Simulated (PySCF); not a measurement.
# CdH2 (SMILES [H][Cd][H]) at 6 levels

We compute a comparison of 6 runs (PBE0/STO-6G, SVWN5/STO-6G, r2SCAN/STO-6G, wB97X-V/STO-6G, BCCD(T)/STO-6G, CCSD(T)/STO-6G) of CdH2. The job is set up through a Python script.

The calculation is run with PySCF 2.14.0.

2 further runs of the same task are left out: 2 set aside as unsound or not needed.

### Step 1. The structure to begin with

CdH2: 3 atoms, total charge 0, spin state singlet. As SMILES, `[H][Cd][H]`. Geometry: a GFN2-xTB relaxation, a rough one for these elements and not checked as a minimum.

Bond lengths: Cd1–H2 1.657 Å, Cd1–H3 1.658 Å. Angles: H2–Cd1–H3 180.0°.

### Step 2. The energy at PBE0/STO-6G (run 1)

Contents of run.py:

```python
from pyscf import gto, dft

mol = gto.Mole()
mol.atom = '''
Cd     0.000491     0.000283     0.000964
H     -0.032976    -0.040686     3.131579
H      0.032484     0.040402    -3.132542
'''
mol.max_memory = 1860
mol.unit = 'bohr'
mol.basis = 'sto-6g'
mol.verbose = 4
mol.spin = 0
mol.build()

calc0 = dft.RKS(mol)
calc0.xc = 'pbe0'
calc0.conv_tol = 1e-10
calc0.grids.level = 5
calc0.kernel()
if not calc0.converged:
    calc0 = calc0.newton().run(calc0.mo_coeff, calc0.mo_occ)

energy = calc0.e_tot
print(f'total energy: {energy:.8f} hartree')
```

Launch:

```
$ OMP_NUM_THREADS=1 python run.py
```

What it wrote:

```text
PySCF version 2.14.0

[INPUT] num. atoms = 3
[INPUT] num. electrons = 50
[INPUT] charge = 0
[INPUT] spin (= nelec alpha-beta = 2S) = 0
[INPUT] symmetry False subgroup None
[INPUT] Mole.unit = bohr
[INPUT] Symbol           X                Y                Z      unit          X                Y                Z       unit  Magmom
[INPUT]  1 Cd     0.000259826011   0.000149757151   0.000510126831 AA    0.000491000000   0.000283000000   0.000964000000 Bohr   0.0
[INPUT]  2 H     -0.017450147707  -0.021530104003   1.657160240996 AA   -0.032976000000  -0.040686000000   3.131579000000 Bohr   0.0
[INPUT]  3 H      0.017189792520   0.021379817676  -1.657669838650 AA    0.032484000000   0.040402000000  -3.132542000000 Bohr   0.0

nuclear repulsion = 30.8061306302181
number of shells = 13
number of NR pGTOs = 174
number of NR cGTOs = 29
basis = sto-6g
ecp = {}

******** <class 'pyscf.dft.rks.RKS'> ********
method = RKS
initial guess = minao
damping factor = 0
level_shift factor = 0
DIIS = <class 'pyscf.scf.diis.CDIIS'>
diis_start_cycle = 1
diis_space = 8
diis_damp = 0
SCF conv_tol = 1e-10
SCF conv_tol_grad = None
SCF max_cycles = 50
direct_scf = True
direct_scf_tol = 1e-13
XC library pyscf.dft.libxc version 7.0.0
    S. Lehtola, C. Steigemann, M. J.T. Oliveira, and M. A.L. Marques.,  SoftwareX 7, 1–5 (2018)
XC functionals = pbe0
radial grids:
    Treutler-Ahlrichs [JCP 102, 346 (1995); DOI:10.1063/1.469408] (M4) radial grids

becke partition: Becke, JCP 88, 2547 (1988); DOI:10.1063/1.454033
pruning grids: <function nwchem_prune>
grids dens level: 5
symmetrized grids: False
atomic radii adjust function: <function treutler_atomic_radii_adjust>
small_rho_cutoff = 0
Set gradient conv threshold to 1e-05
Initial guess from minao.
tot grids = 95488
init E= -5432.02058503429
  HOMO = -0.396844523524868  LUMO = -0.0432470957252166  gap/eV = 9.62188
cycle= 1 E= -5442.86268196207  delta_E= -10.8  |g|= 0.18  |ddm|= 1.82
  HOMO = -0.112312322661748  LUMO = 0.178457668739696  gap/eV = 7.91225
cycle= 2 E= -5442.87587143827  delta_E= -0.0132  |g|= 0.0482  |ddm|= 0.537
  HOMO = -0.144987315289739  LUMO = 0.165107135331964  gap/eV = 8.43810
cycle= 3 E= -5442.87647826521  delta_E= -0.000607  |g|= 0.00768  |ddm|= 0.0906
  HOMO = -0.143552360861584  LUMO = 0.166399792622694  gap/eV = 8.43423
cycle= 4 E= -5442.87650819691  delta_E= -2.99e-05  |g|= 0.00139  |ddm|= 0.0188
  HOMO = -0.144209465414453  LUMO = 0.166055911438922  gap/eV = 8.44275
cycle= 5 E= -5442.87650891636  delta_E= -7.19e-07  |g|= 1.82e-05  |ddm|= 0.00247
  HOMO = -0.144212984662748  LUMO = 0.166052734473269  gap/eV = 8.44276
cycle= 6 E= -5442.87650891649  delta_E= -1.34e-10  |g|= 5.77e-07  |ddm|= 3.96e-05
  HOMO = -0.144212776314857  LUMO = 0.166052827304294  gap/eV = 8.44276
cycle= 7 E= -5442.87650891649  delta_E= 6.37e-12  |g|= 1.75e-07  |ddm|= 1.65e-06
  HOMO = -0.144212742146621  LUMO = 0.166052844347319  gap/eV = 8.44276
Extra cycle  E= -5442.87650891649  delta_E=    0  |g|= 7.72e-08  |ddm|= 6.04e-07
converged SCF energy = -5442.87650891649
total energy: -5442.87650892 hartree
```

Run time: 3.6 s. Hardware: 1 thread of Arm Neoverse V1, shared host; peak memory 0.22 GiB.

### Step 3. The energy at SVWN5/STO-6G (run 2)

Contents of run.py:

```python
from pyscf import gto, dft

system = gto.Mole()
system.atom = [
    ('Cd', (0.000260, 0.000150, 0.000510)),
    ('H', (-0.017450, -0.021530, 1.657160)),
    ('H', (0.017190, 0.021380, -1.657670)),
]
system.basis = 'sto-6g'
system.verbose = 3
system.max_memory = 1860
system.build()

ks = dft.RKS(system, xc='svwn')
ks.grids.level = 5
ks.conv_tol = 1e-10
ks.kernel()
if not ks.converged:
    ks = ks.newton().run(ks.mo_coeff, ks.mo_occ)

energy = ks.e_tot
print('E = %.10f Eh' % energy)
```

Launch:

```
$ OMP_NUM_THREADS=1 python run.py
```

What it wrote:

```text
converged SCF energy = -5437.58599794336
E = -5437.5859979434 Eh
```

Run time: 2.7 s. Hardware: 1 thread of Arm Neoverse V1, shared host; peak memory 0.15 GiB.

### Step 4. A single-point energy at r2SCAN/STO-6G (run 3)

Contents of job.py:

```python
from pyscf import gto, dft

mol = gto.M(
    atom='''
Cd     0.000491     0.000283     0.000964
H     -0.032976    -0.040686     3.131579
H      0.032484     0.040402    -3.132542
''',
    spin=0,
    basis='sto-6g',
    unit='bohr',
    verbose=4,
    max_memory=1860,
)

mf = dft.RKS(mol, xc='r2scan')
mf.conv_tol = 1e-10
mf.grids.level = 5
mf.kernel()
if not mf.converged:
    mf = mf.newton().run(mf.mo_coeff, mf.mo_occ)

e_tot = mf.e_tot
print(f'total energy: {e_tot:.8f} hartree')
```

Launch:

```
$ OMP_NUM_THREADS=1 python job.py
```

What it wrote:

```text
PySCF version 2.14.0

[INPUT] num. atoms = 3
[INPUT] num. electrons = 50
[INPUT] charge = 0
[INPUT] spin (= nelec alpha-beta = 2S) = 0
[INPUT] symmetry False subgroup None
[INPUT] Mole.unit = bohr
[INPUT] Symbol           X                Y                Z      unit          X                Y                Z       unit  Magmom
[INPUT]  1 Cd     0.000259826011   0.000149757151   0.000510126831 AA    0.000491000000   0.000283000000   0.000964000000 Bohr   0.0
[INPUT]  2 H     -0.017450147707  -0.021530104003   1.657160240996 AA   -0.032976000000  -0.040686000000   3.131579000000 Bohr   0.0
[INPUT]  3 H      0.017189792520   0.021379817676  -1.657669838650 AA    0.032484000000   0.040402000000  -3.132542000000 Bohr   0.0

[... 55 lines left out ...]
converged SCF energy = -5443.32575013152
total energy: -5443.32575013 hartree
```

Run time: 4.2 s. Hardware: 1 thread of Arm Neoverse V1, shared host; peak memory 0.22 GiB.

Runs 4 to 5 aren't shown in full; the table further down has their settings and results.

### Step 5. A single-point energy at CCSD(T)/STO-6G (run 6)

Contents of start.xyz:

```xyz
3
CdH2
Cd     0.000260     0.000150     0.000510
H     -0.017450    -0.021530     1.657160
H      0.017190     0.021380    -1.657670
```

Contents of job.py:

```python
# CdH2
from pyscf import gto, cc

mol = gto.Mole()
mol.atom = 'start.xyz'
mol.verbose = 4
mol.charge = 0
mol.basis = 'sto-6g'
mol.max_memory = 1860
mol.build()

mf = mol.RHF()
mf.conv_tol = 1e-10
mf.kernel()
if not mf.converged:
    mf = mf.newton().run(mf.mo_coeff, mf.mo_occ)

mycc = cc.CCSD(mf, frozen=14)
mycc.kernel()
e_t = mycc.ccsd_t()
energy = mycc.e_tot + e_t
print('E(%s) = %.9f' % ('CCSD(T)', energy))
```

Launch:

```
$ OMP_NUM_THREADS=1 python job.py
```

What it wrote:

```text
PySCF version 2.14.0

[INPUT] num. atoms = 3
[INPUT] num. electrons = 50
[INPUT] charge = 0
[INPUT] spin (= nelec alpha-beta = 2S) = 0
[INPUT] symmetry False subgroup None
[INPUT] Mole.unit = angstrom
[INPUT] Symbol           X                Y                Z      unit          X                Y                Z       unit  Magmom
[INPUT]  1 Cd     0.000260000000   0.000150000000   0.000510000000 AA    0.000491328792   0.000283458919   0.000963760324 Bohr   0.0
[INPUT]  2 H     -0.017450000000  -0.021530000000   1.657160000000 AA   -0.032975720874  -0.040685803462   3.131578544584 Bohr   0.0
[INPUT]  3 H      0.017190000000   0.021380000000  -1.657670000000 AA    0.032484392081   0.040402344543  -3.132542304908 Bohr   0.0

[... 40 lines left out ...]
converged SCF energy = -5441.06662046122
[... 12 lines left out ...]
Init t2, MP2 energy = -5441.09667925949  E_corr(MP2) -0.0300587982681419
[... 9 lines left out ...]
CCSD converged
[... 2 lines left out ...]
E(CCSD(T)) = -5441.112280997
```

Wall time 1.9 s (1 thread of Arm Neoverse V1, shared host); peak memory 0.12 GiB.

### Step 6. Overview of the runs

```
run           level  nlc grid  integration grid   energy (Eh)  dipole moment (D) of the reference  HOMO energy (eV)  LUMO energy (eV)  wall time
  1     PBE0/STO-6G         –                 5  -5442.876509                                0.00             -3.92              4.52      3.6 s
  2    SVWN5/STO-6G         –                 5  -5437.585998                                0.00             -2.20              2.96      2.7 s
  3   r2SCAN/STO-6G         –                 5  -5443.325750                                0.00             -2.64              3.81      4.2 s
  4  wB97X-V/STO-6G         1                 5  -5442.881732                                0.00             -6.39              6.89       18 s
  5  BCCD(T)/STO-6G         –                 –  -5441.112273                                   –                 –                 –      2.1 s
  6  CCSD(T)/STO-6G         –                 –  -5441.112281                                0.00             -7.59              8.69      1.9 s
```

### Step 7. What came out

```
                                           quantity           value
                                run 6: total energy  -5441.11228 Eh
        run 6: dipole moment (Hartree–Fock density)          0.00 D
         run 6: HOMO energy (Hartree–Fock orbitals)        -7.59 eV
         run 6: LUMO energy (Hartree–Fock orbitals)         8.69 eV
       run 6: HOMO–LUMO gap (Hartree–Fock orbitals)        16.28 eV
run 6: correlation energy (14 core orbitals frozen)       -45.7 mEh
                              run 6: (T) correction       -0.67 mEh
                               run 6: T1 diagnostic           0.008
```

In words: Over runs 1, 2, 3, 4 the HOMO–LUMO gap runs from 5.16 eV (SVWN5/STO-6G) to 13.27 eV (wB97X-V/STO-6G). Totals of different functionals can't be ranked against each other. In runs 1, 2, 3, 4, 5, 6 the basis is minimal, so the values are rough. In runs 1, 2, 3, 4, 5, 6 relativity is left out where basis or elements ask for it. All runs together took 32 s, the longest 18 s.
